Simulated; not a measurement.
# Rb2S3: a S vacancy, part 3 of 4

What does a S vacancy do to the electrons of Rb2S3? The defect is relaxed in a supercell and its densities are compared with the perfect crystal's.

DFT PBE, scalar-relativistic, plane waves, PAW. Earlier steps stand in the parts before.

### Step 4. The neutral defect

File input.yaml:

```yaml
crystal:
  lattice:
    - [0.0, 10.375, 7.769]
    - [0.0, -10.375, 7.769]
    - [7.513, 0.0, -7.769]
  atoms:
    - { symbol: Rb, position: [0.6328710867, 0.5569271026, 0.5107645652], spin: 0.2 }
    - { symbol: Rb, position: [0.1335819962, 0.0673772699, 0.5093315753] }
    - { symbol: Rb, position: [0.1201398034, 0.5521262721, 0.9861850811] }
    - { symbol: Rb, position: [0.6287865282, 0.054926258, -0.0022767055] }
    - { symbol: Rb, position: [0.3068963956, 0.382960818, 0.5083071512] }
    - { symbol: Rb, position: [0.8111855747, 0.8808710615, 0.4999026564], spin: 0.2 }
    - { symbol: Rb, position: [0.8066834982, 0.3791760937, 0.001071701] }
    - { symbol: Rb, position: [0.3086168614, 0.8728214003, 0.9983238554] }
    - { symbol: Rb, position: [0.5218738445, 0.9133988989, 0.4780580256], spin: 0.2 }
    - { symbol: Rb, position: [0.0387287709, 0.4317188568, 0.5086849809] }
    - { symbol: Rb, position: [0.0351400515, 0.9314479552, 0.0011264889] }
    - { symbol: Rb, position: [0.5329117708, 0.4339553034, -0.0021529712], spin: 0.2 }
    - { symbol: Rb, position: [0.677111609, 0.2794854109, 0.4971918955] }
    - { symbol: Rb, position: [0.1806186218, 0.7838611547, 0.4974525171] }
    - { symbol: Rb, position: [0.1763204815, 0.280201171, -0.0078656195] }
    - { symbol: Rb, position: [0.6707460209, 0.7767387241, -0.000124737] }
    - { symbol: S, position: [0.950154324, 0.1153232695, 0.2163162885] }
    - { symbol: S, position: [0.9521160912, 0.6171018594, 0.7220715619] }
    - { symbol: S, position: [0.4566108934, 0.1168450972, 0.7232832548] }
    - { symbol: S, position: [0.6435528116, 0.4791306914, 0.7758131379] }
    - { symbol: S, position: [0.1443629381, 0.9794118856, 0.7756281411] }
    - { symbol: S, position: [0.1438891791, 0.4792422235, 0.2662919907] }
    - { symbol: S, position: [0.6459593596, 0.979058444, 0.2792465483] }
    - { symbol: S, position: [0.7259959633, 0.8865028059, 0.7656193689] }
    - { symbol: S, position: [0.2445807099, 0.4101905694, 0.8060739178], spin: 0.2 }
    - { symbol: S, position: [0.2276108004, 0.891712849, 0.2734301435] }
    - { symbol: S, position: [0.7267973814, 0.3925829496, 0.2731886632] }
    - { symbol: S, position: [0.3676029926, 0.2080486478, 0.2257082992] }
    - { symbol: S, position: [0.8691797076, 0.7070696535, 0.2270567083] }
    - { symbol: S, position: [0.8635499987, 0.2013850308, 0.7250942347] }
    - { symbol: S, position: [0.3687707685, 0.7025877834, 0.7143682549] }
    - { symbol: S, position: [0.3957700719, 0.1005309529, 0.4976032976] }
    - { symbol: S, position: [0.8939882891, 0.6015945911, 0.4974100617] }
    - { symbol: S, position: [0.8912176306, 0.0973681904, -0.0101011869] }
    - { symbol: S, position: [0.4090266827, 0.6235426447, 0.0443875451], spin: 0.2 }
    - { symbol: S, position: [0.3532662445, 0.6449237371, 0.4901061637] }
    - { symbol: S, position: [0.8544771674, 0.1479141279, 0.5055715472] }
    - { symbol: S, position: [0.8524203984, 0.6475438332, 0.0013252958] }
    - { symbol: S, position: [0.3532992801, 0.146771296, 0.0009814832] }
magnetization:
  spin_polarized: true
basis:
  ecutwfc: 420
  fft_grid_basis: typed
kpoints:
  mp_grid: { grid: [2, 2, 2] }
hamiltonian:
  xc: pbe
scf:
  occupations: { method: gaussian, width: 0.05 }
output:
  forces: true
  stress: false
  eigenvalues: true
  bader: true
  write_density: true
  volumetric_format: npy
  populations: true
```

Launch:

```console
$ dft run input.yaml --threads 4 --pin off --max-ram 10240MiB --backend cpu --events-out ev --progress --plain --runs-dir out
```

The log of the run:

```text
Warning: RAYON_NUM_THREADS=4 ignored (pool sized by the plan → 4); use --threads N
[... 9 set-up lines as earlier in the session ...]
Crystal: 39 atoms, lattice volume = 1211.146 Å³
Basis set: ecut = 420 eV, 23683 PW (Γ), exchange–correlation on 180×180×150 points (8 copies of the dense FFT grid, shifted against one another)
Bands: 181, of which v1, the nominal top of the filled ones, is band 141 counted from 1 (140 counted from 0)
[... 2 set-up lines as earlier in the session ...]
Magnetic group: BNS 1.1 (UNI 1), of the structure as read, at distance tolerance 1.1e-4 Å
k-points: 8
[... 6 set-up lines as earlier in the session ...]
Starting moments: Σ|m| = 1.2 μB on 6 of 39 sites
[... 2 set-up lines as earlier in the session ...]
SCF iter   1: F=—  HF=-73069.410743 eV  |F-HF|=—  |Δ(HF+E_count)|=         —  Δρ=2.03e-2 (↑1.95e-2 ↓2.03e-2)  dr2=4.05e1  dr2_m=5.46e-2  M=0.000 μB ∫|m|=0.105 μB  β_m=0.30  ethr=3.10e-3  ⟨swp⟩=8.9  Hψ=13488  notcnv=0  defer=74
preconditioner: auto → Resta (q_TF=auto, 2.140 Å⁻¹)  ε∞=3.2  [insulator: Δε(μ)=1.209 eV  Ē_g=11.483 eV  σ=0.050 eV  W_gap=1.00  n_scr=194 (ndim 8)  ℏωp=16.9 eV  f_vac=0.000  D(μ)=0.00/eV (n_scr^D=0)  ε∞_Penn≈3.2]
spin=Collinear: Resta preconditioning applied to the charge; magnetization (m = ρ↑ − ρ↓) channel mixes plain (no charge-response kernel on spin).
SCF iter   2: F=—  HF=-73060.819588 eV  |F-HF|=—  |Δ(HF+E_count)|=    8.59e0  Δρ=1.30e-2 (↑1.23e-2 ↓1.30e-2)  dr2=1.42e1  dr2_m=2.75e-2  M=0.000 μB ∫|m|=0.077 μB  β_m=0.30  ethr=3.10e-3  ⟨swp⟩=3.0  Hψ=4395  notcnv=0  defer=560
SCF iter   3: F=—  HF=-73056.285480 eV  |F-HF|=—  |Δ(HF+E_count)|=    4.53e0  Δρ=5.19e-3 (↑4.95e-3 ↓5.19e-3)  dr2=1.60e0  dr2_m=1.39e-2  M=0.000 μB ∫|m|=0.057 μB  β_m=0.30  ethr=3.10e-3  ⟨swp⟩=4.2  Hψ=7915  notcnv=0  defer=561
SCF iter   4: F=—  HF=-73055.950196 eV  |F-HF|=—  |Δ(HF+E_count)|=   3.35e-1  Δρ=2.15e-3 (↑2.15e-3 ↓2.01e-3)  dr2=2.10e-1  dr2_m=7.04e-3  M=0.000 μB ∫|m|=0.044 μB  β_m=0.30  ethr=5.67e-4  ⟨swp⟩=4.5  Hψ=5522  notcnv=0  defer=558
SCF iter   5: F=—  HF=-73055.974345 eV  |F-HF|=—  |Δ(HF+E_count)|=   2.41e-2  Δρ=1.21e-3 (↑1.21e-3 ↓1.11e-3)  dr2=5.76e-2  dr2_m=3.60e-3  M=0.000 μB ∫|m|=0.033 μB  β_m=0.30  ethr=7.46e-5  ⟨swp⟩=2.0  Hψ=3322  notcnv=0  defer=558
SCF iter   6: F=—  HF=-73055.999325 eV  |F-HF|=—  |Δ(HF+E_count)|=   2.50e-2  Δρ=5.50e-4 (↑5.50e-4 ↓5.25e-4)  dr2=5.16e-3  dr2_m=1.84e-3  M=0.000 μB ∫|m|=0.025 μB  β_m=0.30  ethr=2.04e-5  ⟨swp⟩=2.0  Hψ=4220  notcnv=0  defer=558
SCF iter   7: F=—  HF=-73056.005237 eV  |F-HF|=—  |Δ(HF+E_count)|=   5.91e-3  Δρ=3.25e-4 (↑3.09e-4 ↓3.25e-4)  dr2=8.77e-4  dr2_m=9.48e-4  M=0.000 μB ∫|m|=0.019 μB  β_m=0.30  ethr=1.83e-6  ⟨swp⟩=2.0  Hψ=4274  notcnv=0  defer=558
Mixer restart at iter 7: flushing history
spin-set hold released at iteration 7 (site moments contracting): the magnetisation degrees of freedom join the quasi-Newton model from the next iteration; the mixer history was flushed
SCF iter   8: F=—  HF=-73056.006103 eV  |F-HF|=—  |Δ(HF+E_count)|=   8.65e-4  Δρ=2.34e-4 (↑2.23e-4 ↓2.34e-4)  dr2=5.08e-4  dr2_m=4.89e-4  M=0.000 μB ∫|m|=0.015 μB  β_m=0.65  ethr=3.11e-7  ⟨swp⟩=2.0  Hψ=2675  notcnv=0  defer=558
SCF iter   9: F=—  HF=-73056.007476 eV  |F-HF|=—  |Δ(HF+E_count)|=   1.37e-3  Δρ=2.46e-5 (↑2.46e-5 ↓2.37e-5)  dr2=5.40e-5  dr2_m=1.16e-6  M=0.000 μB ∫|m|=0.002 μB  β_m=0.70  ethr=1.80e-7  ⟨swp⟩=2.0  Hψ=4226  notcnv=0  defer=558
SCF iter  10: F=—  HF=-73056.008478 eV  |F-HF|=—  |Δ(HF+E_count)|=   1.00e-3  Δρ=1.13e-5 (↑1.13e-5 ↓1.12e-5)  dr2=1.09e-5  dr2_m=3.59e-7  M=0.000 μB ∫|m|=0.001 μB  β_m=0.85  ethr=1.91e-8  ⟨swp⟩=2.0  Hψ=4712  notcnv=0  defer=558
SCF iter  11: F=—  HF=-73056.008498 eV  |F-HF|=—  |Δ(HF+E_count)|=   2.00e-5  Δρ=3.14e-6 (↑3.14e-6 ↓2.93e-6)  dr2=9.96e-7  dr2_m=1.48e-8  M=0.000 μB ∫|m|=0.000 μB  β_m=0.81  ethr=3.85e-9  ⟨swp⟩=2.0  Hψ=4226  notcnv=0  defer=558
SCF iter  12: F=—  HF=-73056.008498 eV  |F-HF|=—  |Δ(HF+E_count)|=   2.34e-7  Δρ=1.21e-6 (↑1.21e-6 ↓1.19e-6)  dr2=1.18e-7  dr2_m=4.67e-9  M=0.000 μB ∫|m|=0.000 μB  β_m=0.86  ethr=3.53e-10  ⟨swp⟩=2.0  Hψ=4226  notcnv=0  defer=558
SCF iter  13: F=—  HF=-73056.008498 eV  |F-HF|=—  |Δ(HF+E_count)|=   8.13e-8  Δρ=4.05e-7 (↑4.05e-7 ↓3.92e-7)  dr2=1.41e-8  dr2_m=4.00e-10  M=0.000 μB ∫|m|=0.000 μB  β_m=0.93  ethr=3.55e-11  ⟨swp⟩=15.2  Hψ=16917  notcnv=0
SCF iter  14: F=-73056.008498 eV  HF=-73056.008498 eV  |F-HF|=1.05e-9  |Δ(HF+E_count)|=   1.71e-8  Δρ=1.42e-7 (↑1.42e-7 ↓1.38e-7)  dr2=2.29e-9  dr2_m=1.14e-11  M=0.000 μB ∫|m|=0.000 μB  ethr=4.99e-12  ⟨swp⟩=3.1  Hψ=7172  notcnv=0
SCF 1 converged in 14 iterations: F = -73056.008498 eV  dr2 = 2.29e-9
WARN: the starting moments were not kept: the SCF closed with an absolute magnetisation of 6.7e-6 μB, where they sum to 1.2 μB in size (6 sites). That is at most 0.1 of that sum. Measured as dr2_m measures the in/out step, that magnetisation stands 2.0e-12 eV from none, at or under the dr2_threshold of 1.0e-7 eV: it is no larger than a step whose dr2_m would equal this threshold. The system may hold no moment; this SCF shows only that its start led to no more than that. To try another start: raise the starting moments (crystal.atoms[].spin, magnetization.per_species, magnetization.initial_magnetization, or on a non-collinear deck that types none of these the spinor_matrix: blocks that start its atoms; where the total moment is fixed, keep their sum and leave initial_magnetization as it is; typed ones take the place of any that the run laid by itself, positive ones on a crystal's lanthanoids without a Hubbard term where scf.initial_density.shell_occupations: [] is typed) or, if the notice of its spin-set hold's release reads "site moments contracting" or "site moments show no strong build", lengthen the hold (scf.mixing.spin_hold: { on: { confirm: 4 } }). Each may lead to a state that holds a moment. A second SCF, from the converged charge density, with the starting moments and any scf.initial_density.shell_occupations laid on it anew, would have followed, and was not run: the deck does not ask for one (magnetization.retry_lost_moments is false, the default). To let it run, set magnetization.retry_lost_moments: true and run the deck again, where that key's refused combinations let it; where memory then withholds it, that run's warning says so.
SCF converged after 14 iterations
Magnetization: 0.0000 μB (141.0000 up, 141.0000 down)
Absolute magnetization: 0.0000 μB (∫|ρ↑−ρ↓|, with the PAW one-centre terms)
Spin contamination: 0.0000 ħ² per cell (⟨S²⟩ above its minimum at these occupations)
Per-site moments (μB) at R_I (Å): [(1.0783029141393464e-8, 1.3805178901656872), (1.74217693115349e-8, 1.3894245881469791), (3.5850236786147805e-8, 1.3550113680574158), (-7.139674764714911e-10, 1.3752081812407286), (2.0347803546548702e-8, 1.3931108739602982), (1.4756069737762968e-8, 1.367688300332401), (-8.407363564580249e-10, 1.3854416635705522), (1.5935511239400092e-8, 1.4100293836680384), (2.3609371414496697e-8, 1.348488273409249), (1.7633970880771356e-8, 1.3519571816361438), (-7.385398651983731e-10, 1.330752877979646), (4.432240054770093e-8, 1.3356370810375706), (-1.634247145494004e-9, 1.327832855388976), (-1.3328352193892377e-9, 1.3401554770207311), (1.8823364859606638e-8, 1.3333807833311921), (6.515280096963397e-9, 1.340443962941618), (2.3423475285766596e-8, 0.8676143083617921), (2.764427212340564e-8, 0.8673459080420556), (3.398781627509847e-8, 0.8672029946279591), (4.510393014981864e-8, 0.8688952250208442), (1.8468034191500185e-8, 0.8679914944726721), (1.137839150762629e-8, 0.8666114363993355), (6.630629477446809e-8, 0.8689673723159216), (4.621936356187222e-8, 0.8706081171802453), (-7.324295515245974e-7, 0.8883103742459779), (3.0218409976375905e-8, 0.8676052868972608), (2.6904490589736887e-8, 0.867251739629667), (2.4393226873914485e-8, 0.8682835988778012), (2.8881244492851008e-8, 0.8673345699599981), (2.0956119457330814e-8, 0.8671957089669896), (1.988676524121819e-8, 0.8660595289541384), (1.5118582024388786e-9, 0.8672029946279591), (9.086736785495884e-9, 0.867251739629667), (1.1803476694173642e-8, 0.8676143083617921), (-1.0499662501052365e-6, 0.8883103742459779), (3.2098760946441864e-8, 0.8660595289541384), (3.295660126806475e-8, 0.8671957089669896), (3.3105669906173544e-9, 0.8673345699599981), (1.3459594877167192e-8, 0.8679914944726721)]
Free energy (F): -73056.008498 eV
Harris-Foulkes:  -73056.008498 eV  (|F-HF|=1.05e-9)
Internal energy: -73056.008498 eV  (E = F + TS)
E sigma→0 (E₀):  -73056.008498 eV
Fermi energy:    5.093963 eV
--- Per-component energies (eV) ---
  E_band       = -1479.026452
  E_kinetic    = 5549.988977
  E_local      = -12092.886879  (includes V_loc(G=0)·N_el)
  E_nonlocal   = 3426.397364
  E_hartree    = 3278.067562
  E_xc         = -4332.904526
  E_vxc        = -4213.888386  (∫ρ·V_xc dr)
  E_paw        = -55693.644891  (= ΣΔE_a)
  E_vpaw       = -704.772027  (= ΣTr[D̂ρ^β])
  E_aug_tail   = 0.000024  (compensation charges beyond the density's cutoff)
  E_ewald      = -13191.026129
  E_smearing   = -0.000000  (= −TS)
  E_closure    = -0.000000  (closes the sum)
  Σ components = -73056.008498   (vs F -73056.008498, Δ=0.00e0)
--- Forces (eV/Å), atoms counted from 1 ---
  atom   1  Rb     0.00116367     0.00003091     0.00370532
  atom   2  Rb    -0.00188096     0.00929104    -0.00392892
  atom   3  Rb    -0.00282566    -0.00537668    -0.01180575
  atom   4  Rb    -0.00664392     0.00070410     0.00169476
  atom   5  Rb    -0.01661394     0.00331481     0.01012511
  atom   6  Rb     0.00013666    -0.00378169    -0.00637937
  atom   7  Rb    -0.00365017     0.00172282    -0.00408435
  atom   8  Rb     0.00051142     0.00739454    -0.00376179
  atom   9  Rb    -0.01182395     0.00576361    -0.00693842
  atom  10  Rb    -0.00679616    -0.00653530    -0.00245474
  atom  11  Rb     0.00085421     0.00206741     0.00353277
  atom  12  Rb     0.00312859     0.00042800     0.00212646
  atom  13  Rb    -0.00878925     0.00127357    -0.00787579
  atom  14  Rb    -0.00067485    -0.00135798     0.00340873
  atom  15  Rb     0.00340910     0.00529066     0.00210894
  atom  16  Rb     0.00350549    -0.00146230     0.00282322
  atom  17  S      0.00063534     0.00346031    -0.00884883
  atom  18  S      0.00247836     0.00285307     0.00004245
  atom  19  S      0.00082928    -0.00694808    -0.00339901
  atom  20  S      0.01319305     0.00243439    -0.01421986
  atom  21  S     -0.00079702     0.00168651     0.00083999
  atom  22  S      0.01187327    -0.00625127    -0.00026434
  atom  23  S     -0.00315114     0.00362351     0.01310852
  atom  24  S      0.02340774     0.00017881     0.00243373
  atom  25  S      0.01422211    -0.01587583     0.01565792
  atom  26  S      0.00394993    -0.00992519    -0.00604294
  atom  27  S      0.00802295    -0.00235992    -0.00252436
  atom  28  S      0.00012333    -0.00576892    -0.00265554
  atom  29  S     -0.01161593    -0.00057306    -0.00310778
  atom  30  S     -0.00408631     0.00610611     0.00713764
  atom  31  S      0.00204590    -0.00728884    -0.00489396
  atom  32  S      0.00198378     0.01447419     0.01010663
  atom  33  S     -0.00707374     0.00461659     0.00393334
  atom  34  S     -0.01333746    -0.00144954     0.00721220
  atom  35  S     -0.01557969     0.00929033    -0.00227129
  atom  36  S      0.00116437     0.00546588    -0.00322769
  atom  37  S      0.01832687    -0.01316781    -0.00165220
  atom  38  S     -0.00074343    -0.00031504     0.01301440
  atom  39  S      0.00111334    -0.00302532    -0.00265492
  max |Σ_I F_I| component: 2.03e-5 eV/Å
--- Band table (eV; the first three rows and the last of 16) ---
  k-point 0 ↑: bands = ["-22.6216", "-22.6099", "-22.4806", "-22.4491", "-22.4126", "-22.4003", "-22.3770", "-22.2568", "-22.1245", "-22.0066", "-21.9678", "-21.9442", "-21.9420", "-21.8927", "-21.8904", "-21.8322", "-10.9342", "-10.9073", "-10.8780", "-10.8707", "-10.8626", "-10.8372", "-10.8239", "-8.7520", "-8.1369", "-8.0453", "-8.0242", "-8.0049", "-7.9714", "-7.8878", "-7.8572", "-6.9384", "-6.8078", "-6.7911", "-6.7717", "-6.7550", "-6.7286", "-6.7035", "-6.6905", "-6.6400", "-6.6123", "-6.6064", "-6.6000", "-6.5754", "-6.5691", "-6.5452", "-6.5387", "-6.5139", "-6.5097", "-6.5050", "-6.4628", "-6.4556", "-6.4364", "-6.4056", "-6.3777", "-6.3215", "-6.2781", "-6.2393", "-6.2311", "-6.1705", "-6.1668", "-6.1526", "-6.1486", "-6.1386", "-6.1362", "-6.1099", "-6.0940", "-6.0855", "-6.0763", "-6.0505", "-6.0420", "-6.0354", "-6.0279", "-6.0082", "-5.9804", "-5.9684", "-5.9440", "-5.9403", "-5.9285", "-5.3012", "-5.2571", "-5.2476", "-5.2423", "-5.2168", "-5.1888", "-5.0403", "-4.9130", "-0.7746", "-0.7696", "-0.7538", "-0.7264", "-0.7068", "-0.4139", "-0.3546", "-0.2629", "-0.2265", "0.1288", "0.1573", "0.1980", "0.2163", "0.2579", "0.4563", "0.6448", "0.6539", "0.6723", "0.6974", "0.7379", "0.8019", "1.1101", "2.0974", "2.1103", "2.5861", "2.6070", "2.6158", "2.6429", "2.6455", "2.6581", "2.6657", "2.6870", "2.6940", "2.7246", "2.7337", "2.7466", "2.7563", "2.7760", "2.8863", "2.9160", "2.9622", "3.0195", "3.1748", "3.2993", "3.3824", "3.9691", "4.0406", "4.1186", "4.1206", "4.1421", "4.1522", "4.2076", "4.3510", "4.4957", "5.6642", "5.9705", "6.5302", "6.5525", "6.5767", "6.6573", "6.8018", "6.8791", "6.9691", "7.0773", "7.2949", "7.6583", "7.6883", "7.7364", "7.9413", "8.0401", "8.0707", "8.4028", "8.5626", "8.5922", "8.6265", "8.6954", "8.7396", "8.8583", "8.9120", "8.9371", "8.9945", "9.0507", "9.1405", "9.2169", "9.2552", "9.2961", "9.3949", "9.4139", "9.4399", "9.4865", "9.5477", "9.6118", "9.6516", "9.7134"]
[... 3 lines left out ...]
--- Löwdin populations: 39 sites ---
  site symbol       q [e]    m [muB]
     0     Rb      8.2357     0.0000
     1     Rb      8.2368     0.0000
     2     Rb      8.2418     0.0000
     3     Rb      8.2426     0.0000
     4     Rb      8.2429     0.0000
     5     Rb      8.2398     0.0000
     6     Rb      8.2425     0.0000
     7     Rb      8.2465     0.0000
     8     Rb      8.2600     0.0000
     9     Rb      8.2586     0.0000
    10     Rb      8.2659     0.0000
    11     Rb      8.2540     0.0000
    12     Rb      8.2628    -0.0000
    13     Rb      8.2661    -0.0000
    14     Rb      8.2464     0.0000
    15     Rb      8.2643     0.0000
    16      S      6.5972     0.0000
    17      S      6.6024     0.0000
    18      S      6.5985     0.0000
    19      S      6.6027     0.0000
    20      S      6.6002     0.0000
    21      S      6.5981     0.0000
    22      S      6.5934     0.0000
    23      S      6.6083     0.0000
    24      S      6.6559    -0.0000
    25      S      6.5995     0.0000
    26      S      6.5966     0.0000
    27      S      6.6001     0.0000
    28      S      6.5995     0.0000
    29      S      6.5977     0.0000
    30      S      6.5876     0.0000
    31      S      5.9944    -0.0000
    32      S      5.9950     0.0000
    33      S      5.9910     0.0000
    34      S      6.6069    -0.0000
    35      S      6.0144     0.0000
    36      S      6.0055     0.0000
    37      S      5.9924     0.0000
    38      S      5.9940     0.0000
  spilling = 0.008376 (of n_electrons = 282.000000)
--- Bader charges: 39 sites ---
  site symbol  charge [e]  shift [e]    m [muB]
     0     Rb      0.8017     0.0000     0.0000
     1     Rb      0.8060     0.0000     0.0000
     2     Rb      0.7911     0.0000     0.0000
     3     Rb      0.8032     0.0000     0.0000
     4     Rb      0.8011     0.0000     0.0000
     5     Rb      0.8019     0.0000     0.0000
     6     Rb      0.8031     0.0000     0.0000
     7     Rb      0.8051     0.0000     0.0000
     8     Rb      0.7939     0.0000     0.0000
     9     Rb      0.7924     0.0000     0.0000
    10     Rb      0.7886     0.0000     0.0000
    11     Rb      0.7849     0.0000     0.0000
    12     Rb      0.7877     0.0000     0.0000
    13     Rb      0.7880     0.0000     0.0000
    14     Rb      0.7871     0.0000     0.0000
    15     Rb      0.7883     0.0000     0.0000
    16      S     -0.6946     0.0004     0.0000
    17      S     -0.6940     0.0004     0.0000
    18      S     -0.6930     0.0004     0.0000
    19      S     -0.6961     0.0004     0.0000
    20      S     -0.6953     0.0004     0.0000
    21      S     -0.6925     0.0004     0.0000
    22      S     -0.6858     0.0004     0.0000
    23      S     -0.7081     0.0003     0.0000
    24      S     -0.7967     0.0001     0.0000
    25      S     -0.6908     0.0004     0.0000
    26      S     -0.6899     0.0004     0.0000
    27      S     -0.6956     0.0004     0.0000
    28      S     -0.6927     0.0004     0.0000
    29      S     -0.6870     0.0004     0.0000
    30      S     -0.6765     0.0005     0.0000
    31      S     -0.2087     0.0008     0.0000
    32      S     -0.2089     0.0008     0.0000
    33      S     -0.1973     0.0007     0.0000
    34      S     -0.7490     0.0001     0.0000
    35      S     -0.2417     0.0009     0.0000
    36      S     -0.2244     0.0009     0.0000
    37      S     -0.2007     0.0007     0.0000
    38      S     -0.2051     0.0008     0.0000
  estimated error of the sums over rays = 4.5e-4 e
```

Run time: 3.6 min. Hardware: 4 threads of Arm Neoverse V1, shared host; peak memory 5.7 GiB.

Density of the defect cell less that of the perfect one in a lattice plane of the grid's cell (edges 12.96 and 12.96 Å, at 0.216 of the third edge), which holds S.

Ten even steps from ' ' (-1.09 e/Å³) to '@' (0.17 e/Å³):
```
%%%%%%%%%%%%%%%%%%%%%%%%%%%%%%%%%%%%%%%%%%%%%%%%
%%%%%%%%@@%%%%%%%%%%%%%%%%%%%%@@@@%%%%%%%%%%%%%%
%%%%%%@@%%%%%%%%%%%%%%%%%%%%%%%%%%%%%%%%%%%%%%%%
%%%%%%%%%%%%%%%%%%%%%%%%%%%%%%%%%%%%%%%%%%%%%%%%
%%%%%%%%%%%%%%%%%%%%%%%%%%%%%%%%%%%%%%%%%%%%%%%%
%%%%%%%%%%%%%%%%%%%%##**##%%%%%%%%%%%%%%%%%%%%%%
%%%%%%%%%%%%%%%%%%**......**%%%%%%%%%%%%%%%%%%%%
%%%%%%%%%%%%%%%%##--  ==  **%%%%%%%%%%%%%%%%%%%%
%%%%%%%%%%%%%%%%##++::::**%%%%%%%%%%%%%%%%%%%%%%
%%%%%%@@@@@@%%%%%%######%%%%%%%%%%%%%%%%%%%%%%%%
%%%%%%##@@@@%%%%%%%%%%%%%%%%%%%%%%%%%%%%%%%%%%%%
%%%%%%@@@@%%%%%%%%%%%%%%%%%%%%@@@@%%%%%%%%%%%%%%
%%%%%%%%%%%%%%%%%%%%%%%%%%%%%%@@%%%%%%%%%%%%%%%%
%%%%%%%%%%%%%%%%%%%%%%%%%%%%%%%%%%%%%%%%%%%%%%%%
%%%%%%%%%%%%%%%%%%%%%%%%%%%%%%%%%%%%%%%%%%%%%%%%
%%%%%%%%%%%%%%%%%%%%%%%%%%%%%%%%%%%%%%%%%%%%%%%%
%%%%%%%%%%%%%%%%%%%%%%%%%%%%%%%%%%%%%%%%%%@@@@%%
%%%%%%%%%%%%%%%%%%%%%%%%%%%%%%%%%%%%%%%%%%@@%%@@
%%%%%%%%%%%%%%%%%%%%%%%%%%%%%%%%%%%%%%%%%%%%%%%%
%%%%%%%%%%%%%%%%%%%%%%%%%%%%####%%%%%%%%%%%%%%%%
```
Columns run along the first of these edges and rows up along the second, over one cell in 24 and 20 even steps from the bottom left corner. Atoms in the plane (fractional): S at (0.95, 0.12), S at (0.37, 0.21), S at (0.87, 0.71).

(Continued in part 4 of 4.)
